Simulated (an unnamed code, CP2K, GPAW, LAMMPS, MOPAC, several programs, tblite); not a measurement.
# What cheap methods get right for HgTe, part 2 of 2

HgTe is computed with 10 methods of unlike cost, up to r2SCAN.

Several programs; a static lattice, no spin polarisation.

### Step 5. PBE/DZVP (small basis, CP2K 2026.2)

A small atomic basis brings errors of its own in gap and pressure, and the grid adds noise to the pressure.

File run.inp:

```
&GLOBAL
 PROJECT run
 RUN_TYPE ENERGY_FORCE
 PRINT_LEVEL LOW
&END GLOBAL
&FORCE_EVAL
 METHOD QS
 STRESS_TENSOR ANALYTICAL
 &DFT
  BASIS_SET_FILE_NAME BASIS_MOLOPT
  POTENTIAL_FILE_NAME GTH_POTENTIALS
  &QS
   EXTRAPOLATION USE_GUESS
  &END QS
  &MGRID
   CUTOFF 350
   REL_CUTOFF 50
  &END MGRID
  &XC
   &XC_FUNCTIONAL PBE
   &END XC_FUNCTIONAL
  &END XC
  &KPOINTS
   SCHEME MONKHORST-PACK 5 5 3
   SYMMETRY F
   FULL_GRID F
  &END KPOINTS
  &SCF
   ADDED_MOS 12
   EPS_SCF 1e-6
   MAX_SCF 80
   &DIAGONALIZATION
   &END DIAGONALIZATION
   &MIXING
    METHOD BROYDEN_MIXING
    ALPHA 0.3
   &END MIXING
   &SMEAR
    METHOD FERMI_DIRAC
    ELECTRONIC_TEMPERATURE [K] 232
   &END SMEAR
   &PRINT
    &ITERATION_INFO
    &END ITERATION_INFO
   &END PRINT
  &END SCF
  &PRINT
   &BAND_STRUCTURE
    FILE_NAME bands.bs
    ADDED_MOS 6
    &KPOINT_SET
     UNITS B_VECTOR
     SPECIAL_POINT 0.00000000 0.00000000 0.00000000
     NPOINTS 0
    &END KPOINT_SET
    &KPOINT_SET
     UNITS B_VECTOR
     SPECIAL_POINT 0.50000000 0.00000000 0.00000000
     NPOINTS 0
    &END KPOINT_SET
    &KPOINT_SET
     UNITS B_VECTOR
     SPECIAL_POINT 0.33333333 0.33333333 0.00000000
     NPOINTS 0
    &END KPOINT_SET
    &KPOINT_SET
     UNITS B_VECTOR
     SPECIAL_POINT 0.00000000 0.00000000 0.50000000
     NPOINTS 0
    &END KPOINT_SET
    &KPOINT_SET
     UNITS B_VECTOR
     SPECIAL_POINT 0.50000000 0.00000000 0.50000000
     NPOINTS 0
    &END KPOINT_SET
    &KPOINT_SET
     UNITS B_VECTOR
     SPECIAL_POINT 0.33333333 0.33333333 0.50000000
     NPOINTS 0
    &END KPOINT_SET
    &KPOINT_SET
     UNITS B_VECTOR
     SPECIAL_POINT 0.00000000 0.00000000 0.05000000
     NPOINTS 0
    &END KPOINT_SET
    &KPOINT_SET
     UNITS B_VECTOR
     SPECIAL_POINT 0.25000000 0.00000000 0.00000000
     NPOINTS 0
    &END KPOINT_SET
    &KPOINT_SET
     UNITS B_VECTOR
     SPECIAL_POINT 0.00000000 0.25000000 0.00000000
     NPOINTS 0
    &END KPOINT_SET
    &KPOINT_SET
     UNITS B_VECTOR
     SPECIAL_POINT 0.00000000 0.00000000 0.25000000
     NPOINTS 0
    &END KPOINT_SET
    &KPOINT_SET
     UNITS B_VECTOR
     SPECIAL_POINT 0.25000000 0.25000000 0.00000000
     NPOINTS 0
    &END KPOINT_SET
    &KPOINT_SET
     UNITS B_VECTOR
     SPECIAL_POINT 0.25000000 0.00000000 0.25000000
     NPOINTS 0
    &END KPOINT_SET
    &KPOINT_SET
     UNITS B_VECTOR
     SPECIAL_POINT 0.00000000 0.25000000 0.25000000
     NPOINTS 0
    &END KPOINT_SET
    &KPOINT_SET
     UNITS B_VECTOR
     SPECIAL_POINT 0.25000000 0.25000000 0.25000000
     NPOINTS 0
    &END KPOINT_SET
   &END BAND_STRUCTURE
  &END PRINT
 &END DFT
 &SUBSYS
  &CELL
   A 4.56306037 0.00000000 0.00000000
   B -2.28153018 3.95172620 0.00000000
   C 0.00000000 -0.00000000 10.29142115
  &END CELL
  &COORD
   SCALED
   Hg 0.33200173 0.33200173 0.00000000
   Hg -0.00000000 0.66799827 0.66666667
   Hg 0.66799827 -0.00000000 0.33333333
   Te 0.47089627 0.47089627 0.50000000
   Te -0.00000000 0.52910373 0.16666667
   Te 0.52910373 -0.00000000 0.83333333
  &END COORD
  &KIND Hg
   BASIS_SET DZVP-MOLOPT-SR-GTH
   POTENTIAL GTH-PBE
  &END KIND
  &KIND Te
   BASIS_SET DZVP-MOLOPT-SR-GTH
   POTENTIAL GTH-PBE
  &END KIND
 &END SUBSYS
 &PRINT
  &STRESS_TENSOR
  &END STRESS_TENSOR
  &FORCES
  &END FORCES
 &END PRINT
&END FORCE_EVAL
```

Run with:

```
$ cp2k.psmp -i run.inp
```

The log of the run, shortened:

```text
[...]
 CP2K| version string:                                       CP2K version 2026.2
[...]
                             - Atoms:                                          6
[...]
                             - Spherical basis functions:                    114
[...]
 Number of electrons:                                                         54
[...]
     1 NoMix/Diag. 0.30E+00     0.81430007      -148.2155848182 -1.48E+02
[...]
    11 Broy./Diag. 0.30E+00     0.00000076      -147.8771423546  8.34E-06
  *** SCF run converged in    11 steps ***
[...]
  Overlap energy of the core charge distribution:               0.00000001775476
  Self energy of the core charge distribution:               -266.78291886569423
  Core Hamiltonian energy:                                     76.44722234980098
  Hartree energy:                                              65.74545104102329
  Exchange-correlation energy:                                -23.28689689711125
  Electronic entropic energy:                                  -0.00000000034017
  Fermi energy:                                                 0.19017081897577
  Total energy:                                              -147.87714235456659
  Total energy (extrapolated to T->0):                       -147.87714235439651
[...]
 ENERGY| Total FORCE_EVAL ( QS ) energy [hartree]           -147.877126855010687
 FORCES| Atomic forces [hartree/bohr]
 FORCES|   Atom     x               y               z               |f|
 FORCES|      1  6.00700553E-04  1.04047492E-03 -1.57937173E-08   1.20142799E-03
 FORCES|      2  6.00792790E-04 -1.04056836E-03 -3.74476746E-09   1.20155503E-03
 FORCES|      3 -1.20154055E-03  1.91555999E-08  5.04658958E-08   1.20154056E-03
 FORCES|      4 -3.37523574E-03 -5.84600405E-03 -3.93401796E-09   6.75040588E-03
 FORCES|      5 -3.37530026E-03  5.84615057E-03 -5.04465590E-08   6.75056504E-03
 FORCES|      6  6.75060564E-03 -3.34105083E-08  2.34567249E-08   6.75060564E-03
 FORCES| Sum     2.24238950E-08  3.88315925E-08  3.55896948E-12
 FORCES| Total atomic force                                       4.48410934E-08
[...]
```

Gap 0.56 eV; pressure 3.3 GPa.

Further single points at scaled volumes (the reference cell, shape and fractional coordinates held; logs not shown):

| volume (Å³/atom) | energy (meV/atom, from the lowest) |
| --- | --- |
| 27.22 | 195.7 |
| 29.07 | 80.8 |
| 30.93 | 21.0 |
| 32.78 | 0.0 |
| 34.64 | 6.4 |

A third-order Birch-Murnaghan fit gives V₀ = 33.19 Å³ an atom and B₀ = 39 GPa, with shape and fractional coordinates held.

### Step 6. coarse PBE (low cutoff and mesh, the unnamed code)

File input.yaml:

```yaml
crystal:
  lattice:
    - [4.5630603652, 0.0, 0.0]
    - [-2.2815301826, 3.9517261953, 0.0]
    - [0.0, 0.0, 10.2914211537]
  atoms:
    - { symbol: Hg, position: [0.3320017322, 0.3320017322, 0.0] }
    - { symbol: Hg, position: [0.0, 0.6679982678, 0.6666666667] }
    - { symbol: Hg, position: [0.6679982678, 0.0, 0.3333333333] }
    - { symbol: Te, position: [0.470896273, 0.470896273, 0.5] }
    - { symbol: Te, position: [0.0, 0.529103727, 0.1666666667] }
    - { symbol: Te, position: [0.529103727, 0.0, 0.8333333333] }
kpoints:
  mp_grid: { grid: [3, 3, 2] }
  band_path:
    path:
      - [0.0, 0.0, 0.0]
      - [0.5, 0.0, 0.0]
      - [0.3333333333, 0.3333333333, 0.0]
      - [0.0, 0.0, 0.5]
      - [0.5, 0.0, 0.5]
      - [0.3333333333, 0.3333333333, 0.5]
      - [0.0, 0.0, 0.05]
    npoints: 1
hamiltonian:
  xc: pbe
scf:
  occupations: { method: fermi_dirac, width: 0.02 }
  n_extra_bands: 5
output:
  forces: true
  stress: true
  eigenvalues: true
basis:
  ecutwfc: 260
```

Run with:

```
$ dft run input.yaml --threads 2 --pin off --max-ram 3686MiB --backend cpu --events-out ev --progress --plain --runs-dir out
```

The log of the run, shortened:

```text
Warning: basis.ecutwfc = 260 eV is below the records' recommended 420 eV, and the density's cutoff is lower with it unless basis.ecutrho_ratio is high enough to keep the records' density cutoff: compare with a run at a higher cutoff
Warning: RAYON_NUM_THREADS=2 ignored (pool sized by the plan → 2); use --threads N
scf.n_extra_bands = 5 over 54 filled bands (N_el = 108.0): the run solves 59 bands
[...]
Pseudopotentials: kind: paw
Pseudopotential: Hg, paw, valence charge 20, recommended cutoff 420 eV (normal), Hg.paw
Pseudopotential: Te, paw, valence charge 16, recommended cutoff 420 eV (normal), Te.paw
Functional definition: PBE
[...]
Crystal: 6 atoms, lattice volume = 185.575 Å³
Basis set: ecut = 260 eV, 1737 PW (Γ), exchange–correlation on 48×48×120 points (8 copies of the dense FFT grid, shifted against one another)
Bands: 59, of which v1, the nominal top of the filled ones, is band 54 counted from 1 (53 counted from 0)
Symmetry: 6 space group operations
[...]
SCF iter   1: F=—  HF=-62376.298152 eV  |F-HF|=—  |Δ(HF+E_count)|=         —  Δρ=1.68e-2  dr2=2.09e-1  ethr=1.77e-3  ⟨swp⟩=6.0  Hψ=1276  notcnv=0
[...]
SCF iter   7: F=-62376.192590 eV  HF=-62376.192590 eV  |F-HF|=4.89e-8  |Δ(HF+E_count)|=   3.70e-7  Δρ=3.76e-6  dr2=3.30e-8  ethr=9.26e-11  ⟨swp⟩=5.3  Hψ=1344  notcnv=0
[...]
NSCF: frozen V_eff on 7 k-points
SCF converged after 7 iterations
Free energy (F): -62376.192590 eV
[...]
E sigma→0 (E₀):  -62376.192590 eV
Entropy (-TS):   -0.000000 eV (-0.000 meV/atom)
Fermi energy:    10.207264 eV
[...]
--- Forces (eV/Å), atoms counted from 1 ---
  atom   1  Hg     0.02510895     0.04348998     0.00000000
  atom   2  Hg     0.02510895    -0.04348998     0.00000000
  atom   3  Hg    -0.05021790    -0.00000000     0.00000000
  atom   4  Te    -0.10998417    -0.19049818    -0.00000000
  atom   5  Te    -0.10998417     0.19049818     0.00000000
  atom   6  Te     0.21996835     0.00000000    -0.00000000
[...]
--- Stress (GPa, compression-positive) ---
        3.254653       0.000000      -0.000000
       -0.000000       3.254653      -0.000000
       -0.000000      -0.000000       2.154858
  P = ⅓ Tr σ = 2.8881 GPa (28.881 kbar)
--- Band table (eV; the first three rows and the last of 6) ---
[...]
```

Wall time 3.3 s (2 threads of Arm Neoverse V1, shared host); peak memory 0.35 GiB.

Gap 0.52 eV; pressure 2.9 GPa.

Further single points at scaled volumes (the reference cell, shape and fractional coordinates held; logs not shown):

| volume (Å³/atom) | energy (meV/atom, from the lowest) |
| --- | --- |
| 28.45 | 84.6 |
| 29.69 | 64.8 |
| 30.93 | 45.9 |
| 32.17 | 0.0 |
| 33.40 | 0.7 |
| 34.64 | 7.8 |

No fit is made from these points.

### Step 7. PBE (plane waves, the unnamed code)

Edit input.yaml of step 6 so:

```diff
@@ -13,3 +13,3 @@
 kpoints:
-  mp_grid: { grid: [3, 3, 2] }
+  mp_grid: { grid: [6, 6, 4] }
   band_path:
@@ -27,3 +27,3 @@
 scf:
-  occupations: { method: fermi_dirac, width: 0.02 }
+  occupations: { method: fixed }
   n_extra_bands: 5
@@ -33,3 +33 @@
   eigenvalues: true
-basis:
-  ecutwfc: 260
```

Run with:

```
$ dft run input.yaml --threads 2 --pin off --max-ram 3686MiB --backend cpu --events-out ev --progress --plain --runs-dir out
```

The log of the run, shortened:

```text
Warning: RAYON_NUM_THREADS=2 ignored (pool sized by the plan → 2); use --threads N
scf.n_extra_bands = 5 over 54 filled bands (N_el = 108.0): the run solves 59 bands
[...]
[... 4 set-up lines as earlier in the session ...]
[...]
Crystal: 6 atoms, lattice volume = 185.575 Å³
Basis set: ecut = 420 eV, 3653 PW (Γ), exchange–correlation on 64×64×144 points (8 copies of the dense FFT grid, shifted against one another)
Bands: 59, of which v1, the nominal top of the filled ones, is band 54 counted from 1 (53 counted from 0)
[... 1 set-up line as earlier in the session ...]
Space group: P3121 (ITA 152), of the structure as read, at distance tolerance 5.7e-5 Å
k-points: 24 of 144 (time reversal used)
[...]
SCF iter   6: F=-62380.824858 eV  HF=-62380.824858 eV  |F-HF|=3.42e-8  |Δ(HF+E_count)|=   4.97e-7  Δρ=4.54e-6  dr2=5.30e-8  ethr=9.26e-11  ⟨swp⟩=11.1  Hψ=7695  notcnv=0
[...]
NSCF: frozen V_eff on 7 k-points
SCF converged after 6 iterations
Free energy (F): -62380.824858 eV
[...]
E sigma→0 (E₀):  -62380.824858 eV
Fermi energy:    9.930758 eV
[...]
--- Forces (eV/Å), atoms counted from 1 ---
  atom   1  Hg     0.01791874     0.03103617     0.00000000
  atom   2  Hg     0.01791874    -0.03103617     0.00000000
  atom   3  Hg    -0.03583748    -0.00000000     0.00000000
  atom   4  Te    -0.08204247    -0.14210172    -0.00000000
  atom   5  Te    -0.08204247     0.14210172     0.00000000
  atom   6  Te     0.16408494     0.00000000    -0.00000000
[...]
--- Stress (GPa, compression-positive) ---
        2.290871      -0.000000      -0.000000
       -0.000000       2.290871      -0.000000
       -0.000000      -0.000000       2.275934
  P = ⅓ Tr σ = 2.2859 GPa (22.859 kbar)
--- Band table (eV; the first three rows and the last of 24) ---
[...]
```

Wall time 16 s (2 threads of Arm Neoverse V1, shared host); peak memory 0.52 GiB.

Gap 0.55 eV; pressure 2.3 GPa.

### Step 8. r2SCAN (plane waves, the unnamed code)

Edit input.yaml of step 7 so:

```diff
@@ -25,3 +25,3 @@
 hamiltonian:
-  xc: pbe
+  xc: r2scan
 scf:
```

Run with:

```
$ dft run input.yaml --threads 2 --pin off --max-ram 3686MiB --backend cpu --events-out ev --progress --plain --runs-dir out
```

The log of the run, shortened:

```text
Warning: RAYON_NUM_THREADS=2 ignored (pool sized by the plan → 2); use --threads N
scf.n_extra_bands = 5 over 54 filled bands (N_el = 108.0): the run solves 59 bands
[...]
[... 1 set-up line as earlier in the session ...]
Pseudopotential: Hg, paw, valence charge 20, recommended cutoff 500 eV (meta_gga), Hg.paw
Pseudopotential: Te, paw, valence charge 16, recommended cutoff 500 eV (meta_gga), Te.paw
Functional definition: r2SCAN
[...]
Crystal: 6 atoms, lattice volume = 185.575 Å³
Basis set: ecut = 500 eV, 4711 PW (Γ), exchange–correlation on 144×144×320 points (64 copies of the dense FFT grid, shifted against one another)
Bands: 59, of which v1, the nominal top of the filled ones, is band 54 counted from 1 (53 counted from 0)
[... 2 set-up lines as earlier in the session ...]
k-points: 24 of 144 (time reversal used)
[...]
SCF iter   7: F=-62468.898131 eV  HF=-62468.898131 eV  |F-HF|=1.10e-8  |Δ(HF+E_count)|=   3.20e-7  Δρ=3.49e-6  dr2=2.71e-8  dr2_τ=1.25e-9  ethr=9.26e-11  ⟨swp⟩=12.0  Hψ=7215  notcnv=0
[...]
NSCF: frozen V_eff on 7 k-points
SCF converged after 7 iterations
Free energy (F): -62468.898131 eV
[...]
E sigma→0 (E₀):  -62468.898131 eV
Fermi energy:    9.697896 eV
[...]
--- Forces (eV/Å), atoms counted from 1 ---
  atom   1  Hg     0.00464549     0.00804623     0.00000000
  atom   2  Hg     0.00464549    -0.00804623     0.00000000
  atom   3  Hg    -0.00929098    -0.00000000     0.00000000
  atom   4  Te     0.00732311     0.01268399    -0.00000000
  atom   5  Te     0.00732311    -0.01268399     0.00000000
  atom   6  Te    -0.01464621     0.00000000    -0.00000000
[...]
--- Stress (GPa, compression-positive) ---
        1.095332       0.000000      -0.000000
        0.000000       1.095332      -0.000000
       -0.000000      -0.000000       1.080314
  P = ⅓ Tr σ = 1.0903 GPa (10.903 kbar)
--- Band table (eV; the first three rows and the last of 24) ---
[...]
```

It took 34 s on 2 threads of Arm Neoverse V1, shared host; peak memory 0.88 GiB.

Gap 0.75 eV; pressure 1.1 GPa.

### Step 9. GLLB-SC (GPAW): no result

File run.py:

```python
import json
from ase import Atoms
from gpaw import GPAW, PW, FermiDirac

atoms = Atoms(['Hg', 'Hg', 'Hg', 'Te', 'Te', 'Te'],
              cell=[[4.56306037, 0.0, 0.0], [-2.28153018, 3.9517262, 0.0], [0.0, 0.0, 10.29142115]],
              scaled_positions=[[0.332001732, 0.332001732, 0.0], [0.0, 0.667998268, 0.666666667], [0.667998268, 0.0, 0.333333333], [0.470896273, 0.470896273, 0.5], [0.0, 0.529103727, 0.166666667], [0.529103727, 0.0, 0.833333333]],
              pbc=True)
calc = GPAW(mode=PW(400), xc='GLLBSC', kpts={'size': (6, 6, 2), 'gamma': True},
            occupations=FermiDirac(0.02), maxiter=100, legacy_gpaw=True, txt='gpaw.txt')
atoms.calc = calc
res = {'energy': atoms.get_potential_energy(force_consistent=True)}
res['electrons'] = calc.get_number_of_electrons()
res['k'] = calc.get_ibz_k_points().tolist()
res['levels'] = [calc.get_eigenvalues(kpt=i).tolist() for i in range(len(res['k']))]
points = [[0.0, 0.0, 0.0], [0.5, 0.0, 0.0], [0.333333, 0.333333, 0.0], [0.0, 0.0, 0.5], [0.5, 0.0, 0.5], [0.333333, 0.333333, 0.5], [0.0, 0.0, 0.05]]
bands = calc.fixed_density(kpts=points, symmetry='off', nbands=round(res['electrons']) // 2 + 6, convergence={'bands': -2}, txt='bands.txt')
res['points'] = [bands.get_eigenvalues(kpt=i).tolist() for i in range(len(points))]
homo, lumo = bands.get_homo_lumo()
potential = calc.hamiltonian.xc.response.calculate_discontinuity_potential(homo, lumo)
res['discontinuity'] = bands.hamiltonian.xc.response.calculate_discontinuity(potential)
json.dump(res, open('results.json', 'w'))
print('free energy (eV):', round(res['energy'], 5))
```

Run with:

```
$ python run.py
```

The log of the run:

```text
[... start of the log left out ...]
   5 Te     2.414332    0.000000    8.576184    ( 0.0000,  0.0000,  0.0000)

Unit cell:
           periodic     x           y           z      points  spacing
  1. axis:    yes    4.563060    0.000000    0.000000    24     0.1647
  2. axis:    yes   -2.281530    3.951726    0.000000    24     0.1647
  3. axis:    yes    0.000000    0.000000   10.291421    48     0.2144

  Lengths:   4.563060   4.563060  10.291421
  Angles:   90.000000  90.000000 120.000000

Effective grid spacing dv^(1/3) = 0.1886

iter:   1   -15.001762
iter:   2   -15.729580   -0.78  -1.39
iter:   3   -17.266931   -0.75  -1.31
iter:   4   -15.062780   -1.54  -1.23
iter:   5   -19.524903   -1.16  -1.38
iter:   6   -18.605730   -2.59  -1.30
iter:   7   -17.957696   -3.17  -1.22
iter:   8   -17.880858   -3.72  -1.15
iter:   9   -15.473190   -1.89  -1.02
iter:  10   -14.728516   -1.83  -1.27
iter:  11   -14.793388   -2.27  -1.71
iter:  12   -14.831855   -3.05  -2.37
iter:  13   -14.828800   -3.73  -2.82
iter:  14   -14.825157c  -4.08  -2.91
iter:  15   -14.824784c  -4.59  -3.25
iter:  16   -14.816060c  -5.30  -3.82
iter:  17   -14.810446c  -5.72  -3.81
iter:  18   -14.807241c  -6.18  -4.15c
iter:  19   -14.806759c  -6.86  -4.47c
```

The run met its time limit.

### Step 10. Cost against accuracy

Run the same way but not shown above: CdTeZnSeHgS0.sw, PM6, PBE/SZV.

Gap and time are those of the single point on the reference cell; the volume comes from each method's relaxation, or else from its energy curve; the modulus is at fixed shape. Times are rough (shared host).

| method | kind | gap (eV) | volume (Å³/atom) | B₀ (GPa) | atoms computed | CPU time |
| --- | --- | --- | --- | --- | --- | --- |
| CdTeZnSeHgS0.sw | force field | – | – | – | 6 | – |
| PM6 | semi-empirical | – | – | – | 54 | – |
| PM7 | semi-empirical | 7.54 | 30.41 | 96 | 54 | – |
| GFN1-xTB (tblite) | tight binding | 0.53 | 32.18 | 43 | 54 | – |
| GFN2-xTB (tblite) | tight binding | 0.12 | – | – | 54 | – |
| PBE/DZVP | small basis | 0.56 | 33.19 | 39 | 6 | – |
| PBE/SZV | small basis | 0.76 | – | – | 6 | – |
| coarse PBE | low cutoff and mesh | 0.52 | – | – | 6 | 6.3 s |
| PBE | plane waves | 0.55 | – | – | 6 | 31 s |
| r2SCAN | plane waves | 0.75 | – | – | 6 | 66 s |

### Step 11. Results

The summary covers parts 1 to 2.

| quantity | value |
| --- | --- |
| r2SCAN | gap 0.75 eV |
| gap: nearest and farthest of the other methods | PBE/SZV (+0.00 eV), PM7 (+6.78 eV) |

**Reading.** For the gap, of the 6 methods compared (full PBE left aside), PBE/SZV comes nearest to r2SCAN and PM7 is farthest. A minimal basis or a coarse cutoff and mesh shifts results by its own error, so closeness to r2SCAN can be chance. Cluster runs see only the k-points that fold onto the zone centre, so their gaps can miss the band edges. PM6 ended in an unphysical state and is left out of the comparison. No r2SCAN modulus is at hand, so moduli aren't ranked. r2SCAN is a yardstick, not the truth: it usually gives gaps below the measured ones. Spin-orbit coupling is left out throughout.
